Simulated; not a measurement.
Crystal: ZnCu2SnSe4.

```
Sn Se Zn Cu
1.0
    -2.88564    2.88564    5.73983
     2.88564   -2.88564    5.73983
     2.88564    2.88564   -5.73983
Sn Se Zn Cu
1 4 1 2
Direct
  0.50000 0.50000 0.00000
  0.36347 0.88971 0.99322
  0.89649 0.37025 0.00678
  0.11029 0.10351 0.47375
  0.62975 0.63653 0.52625
  0.75000 0.25000 0.50000
  0.00000 0.00000 0.00000
  0.25000 0.75000 0.50000
```

The cell comes from a database or a generator and needn't be the stable form of this composition.

```yaml
Program: an electronic-structure code
Task: single point
Functional: PBEsol
Potentials_or_basis: built-in PAW
Cutoff: "420 eV (not typed: the program's choice for these potentials)"
k_mesh: 7 × 7 × 7
Occupations: fermi-dirac, width 0.05 eV
Spin: no spin polarisation
```

On this cell: pressure -3.1 GPa; largest force 0.146 eV/Å; band gap on the k mesh none (metal or under the smearing width).

The same run follows on a disturbed copy (atoms moved at random, drawn with an rms of 0.05 Å):

```
CELL_PARAMETERS angstrom
-2.88564 2.88564 5.73983
2.88564 -2.88564 5.73983
2.88564 2.88564 -5.73983
ATOMIC_POSITIONS crystal
Sn 0.50552 0.50208 0.00664
Se 0.36120 0.89022 0.98870
Se 0.90202 0.37536 0.00966
Se 0.11582 0.10614 0.47783
Se 0.62489 0.63519 0.52255
Zn 0.74792 0.24283 0.49355
Cu 0.00371 0.00502 0.00709
Cu 0.24768 0.74423 0.48743
```

**Question.** What does the disturbed cell give?

**Answer.** The energy (extrapolated to zero smearing) moves by +2.4 meV/atom; pressure -3.0 GPa; largest force 0.363 eV/Å; band gap on the k mesh none (metal or under the smearing width).

Forces in eV/Å, atoms in the order of the input:
```
Sn  -0.012 -0.167  0.184
Se  -0.129 -0.055 -0.066
Se  -0.119  0.013 -0.230
Se  -0.108 -0.089 -0.099
Se   0.154  0.316  0.092
Zn   0.064 -0.003  0.109
Cu  -0.055 -0.081  0.009
Cu   0.205  0.067  0.000
```

Stress tensor (GPa, compression positive):
```
-3.04  0.26 -0.09
 0.26 -3.04  0.16
-0.09  0.16 -2.95
```

Caveats: the run has no spin polarisation; the PAW data sets come from PBE, with cores solved anew for the run's functional, which leaves a small shift of forces and pressure.

Run times: of two timed runs behind this (PBEsol single point; inputs of 8 atoms), the shorter needed 24 s of wall time and the longer 1.7 min, on 4 threads of AMD EPYC 7R43 (Zen 3). Launch command: `dft run input.yaml --threads 4 --pin off --max-ram 11264MiB --backend cpu --events-out ev --progress --plain --runs-dir out`. The hosts were shared, and the program was a development build.
